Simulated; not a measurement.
**CH7AlN2: reading failed and doubtful runs**

3 inputs were typed for CH7AlN2. Each is run as it stands; the log then has to tell whether the result can be used.

Computed with an electronic-structure code, Gaussian basis. Level: the settings change from run to run.

### Step 1. The relaxed structure

The structure was relaxed beforehand with PBE0-D4 in a triple-zeta def2 set.

11 atoms, charge 0, spin multiplicity 1.

Atoms are counted from 1 here; the program's logs count them from 0.

Bond lengths: N1–C2 1.528 Å, N1–Al3 2.023 Å, N1–H5 1.011 Å, N1–H6 1.011 Å, C2–Al3 1.946 Å, C2–H7 1.088 Å, C2–H8 1.088 Å, Al3–N4 1.783 Å, Al3–H9 1.586 Å, N4–H10 1.006 Å, N4–H11 1.006 Å. Angles: C2–N1–Al3 64.7°, C2–N1–H5 113.2°, C2–N1–H6 114.0°, Al3–N1–H5 121.2°, Al3–N1–H6 125.7°, H5–N1–H6 109.0°, N1–C2–Al3 70.0°, N1–C2–H7 110.2°, N1–C2–H8 110.6°, Al3–C2–H7 122.3°, Al3–C2–H8 124.5°, H7–C2–H8 109.5°, N1–Al3–C2 45.3°, N1–Al3–N4 115.6°, N1–Al3–H9 109.0°, C2–Al3–N4 119.3°, C2–Al3–H9 120.6°, N4–Al3–H9 120.0° and more.

### Step 2. Attempt 1

The input, in.yaml:

```yaml
crystal:
  periodic: [true, true, true]
  atoms:
    - {symbol: N, position_ang: [-1.145161, 0.564932, 0.067386]}
    - {symbol: C, position_ang: [-0.055079, 1.050911, -0.513840]}
    - {symbol: Al, position_ang: [0.822703, -0.159863, 0.535424]}
    - {symbol: N, position_ang: [0.942408, -1.716583, -0.144389]}
    - {symbol: H, position_ang: [-1.797888, 0.033959, -0.810970]}
    - {symbol: H, position_ang: [-1.859411, 1.085329, 1.084855]}
    - {symbol: H, position_ang: [0.300996, 2.070862, -0.050250]}
    - {symbol: H, position_ang: [-0.147213, 1.178901, -1.303395]}
    - {symbol: H, position_ang: [1.090741, -0.262392, 2.019186]}
    - {symbol: H, position_ang: [1.305401, -2.614061, 0.415219]}
    - {symbol: H, position_ang: [1.276426, -1.676969, -1.504790]}
basis:
  gaussian: {orbitals: def2-SVP}
hamiltonian: {xc: {name: r2SCAN}}
output: {forces: true}
```

Command:

```bash
dft run in.yaml --threads 2 --pin off --events-out ev --progress --plain --max-ram 4352MiB
```

Standard output:

```text
Error: YAML parse error: error: line 2 column 3: crystal: missing field `lattice` (a structure is typed as `lattice` and `atoms`, a molecule's as `atoms` in Å alone, or read from a run's directory, `checkpoint`)
 --> <input>:2:3
  |
1 | crystal:
2 |   periodic: [true, true, true]
  |   ^ crystal: missing field `lattice` (a structure is typed as `lattice` and `atoms`, a molecule's as `atoms` in Å alone, or read from a run's directory, `checkpoint`)
3 |   atoms:
4 |     - {symbol: N, position_ang: [-1.145161, 0.564932, 0.067386]}
  |
```

It took 0.05 s on 2 threads of Arm Neoverse V1, shared host.

Diagnosis: Refused before any calculation. The molecule is marked periodic without a cell. Its coordinates are also moved off the relaxed structure. Fix: set periodic to false, or give a lattice.

### Step 3. Attempt 2

The input, in.yaml:

```yaml
crystal:
  periodic: [false, false, false]
  atoms:
    - {symbol: N, position_ang: [-1.357634, 0.650468, 0.097123]}
    - {symbol: C, position_ang: [-0.040797, 1.316169, -0.343158]}
    - {symbol: Al, position_ang: [0.729610, -0.182050, 0.538470]}
    - {symbol: N, position_ang: [1.075155, -1.907200, -0.295278]}
    - {symbol: H, position_ang: [-1.853204, -0.206801, -0.442777]}
    - {symbol: H, position_ang: [-1.772555, 1.106914, 0.712567]}
    - {symbol: H, position_ang: [-0.009967, 2.365963, 0.006174]}
    - {symbol: H, position_ang: [-0.198678, 1.185869, -1.640486]}
    - {symbol: H, position_ang: [0.969068, 0.027811, 2.096382]}
    - {symbol: H, position_ang: [1.385876, -2.481892, 0.239219]}
    - {symbol: H, position_ang: [1.065515, -1.817036, -1.323525]}
basis:
  gaussian: {orbitals: def2-TZVPP, final_grid: {core_spheres: 8, valence_spheres: 7, degree: 23}}
hamiltonian: {xc: {name: r2SCAN50}, dispersion: d3bjatm}
relax: {f_tol: 0.0001, max_steps: 2}
output: {forces: true}
```

The command is unchanged.

Standard output:

```text
Functional definition: r2SCAN50
  name "r2SCAN50"
  cite "Bursch, Neugebauer, Ehlert & Grimme, J. Chem. Phys. 156, 134105 (2022) doi:10.1063/5.0086040"
  cite "Furness, Kaplan, Ning, Perdew & Sun, J. Phys. Chem. Lett. 11, 8208 (2020) doi:10.1021/acs.jpclett.0c02405"
  cite "Furness, Kaplan, Ning, Perdew & Sun, J. Phys. Chem. Lett. 11, 9248 (2020) doi:10.1021/acs.jpclett.0c03077"
  parent r2scan
  parameter a = 0.5
  parameter k0 = 0.174
  parameter k1 = 0.065
  parameter a1 = 4.9479
  exchange = (1 - a)*r2scan_x(k0 = k0, k1 = k1, a1 = a1) + a*exact_x
  correlation = r2scan_c
1277 factors; their error is unknown
mean field evaluation 1: about -10713.3981 eV, gradient 7.0e1 eV
mean field evaluation 2: about -10711.4764 eV, gradient 7.3e1 eV
mean field evaluation 4: about -10723.0606 eV, gradient 2.7e0 eV
mean field evaluation 8: about -10723.0779 eV, gradient 5.1e-2 eV
mean field evaluation 16: about -10723.1195 eV, gradient 4.3e-5 eV
mean field -10723.11950380 eV, -394.0673733732 hartree, gradient 4.3e-5 eV, S^2 0.000000; 0 other end points of the search recorded, 0 dependent functions left out
the calculation of the forces begins
reference -10723.11951228 eV, -394.0673736849 hartree; 20, 20 occupied and 213, 213 virtual orbitals, 1277 factors
relax step   1: F+E_penalty+E_count = -10723.18818372 eV  Δ(F+E_penalty+E_count) = +0.000e0 eV  max|allowed force component| = 1.321e1 eV/Å  Δτ_max = 0.0000 Å  (30 SCF iters, accepted)
these checks for a lower state are left out or cut short: starts, cluster_reference, orbital_swaps, neighbouring_geometries, increment
1277 factors; their error is unknown
mean field -10726.09868041 eV, -394.1768560944 hartree, gradient 2.1e-5 eV, S^2 0.000000; 0 other end points of the search recorded, 0 dependent functions left out
the calculation of the forces begins
reference -10726.09868932 eV, -394.1768564216 hartree; 20, 20 occupied and 213, 213 virtual orbitals, 1277 factors
relax step   2: F+E_penalty+E_count = -10726.16747271 eV  Δ(F+E_penalty+E_count) = -2.979e0 eV  max|allowed force component| = 3.346e0 eV/Å  Δτ_max = 0.1948 Å  (37 SCF iters, accepted)
Error: geometry relaxation did not converge after 2 steps: max|allowed force component| = 3.35e0 eV/Å (threshold 1.0e-4). Raise `relax.max_steps` over both its present limit and 2, loosen `relax.f_tol`, or start from a geometry closer to equilibrium. Where this run's directory can be resumed (`checkpoint.write`), a resume goes on for up to `relax.max_steps` more
```

It took 11 s on 2 threads of Arm Neoverse V1, shared host; peak memory 0.57 GiB.

Diagnosis: It stopped unconverged. The relaxation is allowed too few steps for its threshold. The start was also shaken off the relaxed geometry, so there is far to go. Cure: raise relax.max_steps.

### Step 4. Attempt 3

The input, in.yaml:

```yaml
crystal:
  periodic: [false, false, false]
  atoms:
    - {symbol: N, position_ang: [-1.235940, 0.615916, 0.370985]}
    - {symbol: C, position_ang: [-0.253380, 1.242853, -0.534771]}
    - {symbol: Al, position_ang: [0.895021, -0.300344, 0.765284]}
    - {symbol: N, position_ang: [0.880514, -1.796125, -0.237020]}
    - {symbol: H, position_ang: [-1.847539, -0.270558, -0.486025]}
    - {symbol: H, position_ang: [-1.713247, 0.888708, 0.903113]}
    - {symbol: H, position_ang: [-0.031485, 2.178002, 0.014900]}
    - {symbol: H, position_ang: [0.104372, 1.385446, -1.424273]}
    - {symbol: H, position_ang: [1.014394, 0.093910, 2.331213]}
    - {symbol: H, position_ang: [1.401763, -2.527970, 0.236532]}
    - {symbol: H, position_ang: [1.164740, -1.756360, -1.162793]}
basis:
  gaussian: {orbitals: STO-3G}
magnetization: {spin_polarized: true, initial_magnetization: 1}
hamiltonian: {xc: {name: r2SCAN50}, dispersion: d4}
scf: {lower_state_search: off}
```

Same command.

Standard output:

```text
Error: a molecule whose nuclei and cores have a total charge of 40 cannot have a net charge of 0 together with 1 unpaired electrons
```

Run time: 0.05 s. Hardware: 2 threads of Arm Neoverse V1, shared host.

**Diagnosis.** Refused before any calculation. The number of unpaired electrons doesn't fit the electron count. Its coordinates are also moved off the relaxed structure. To mend it, make charge and initial_magnetization agree: an even electron count takes an even number of unpaired electrons.

### Step 5. How the tries ended

```
attempt                level          ended                                                            cause    time
      1      r2SCAN/def2-SVP        refused                   the molecule is marked periodic without a cell  0.05 s
      2  r2SCAN50/def2-TZVPP  not converged        the relaxation is allowed too few steps for its threshold    11 s
      3      r2SCAN50/STO-3G        refused  the number of unpaired electrons doesn't fit the electron count  0.05 s
```

2 refused, 1 not converged. A refusal costs next to no computing time.
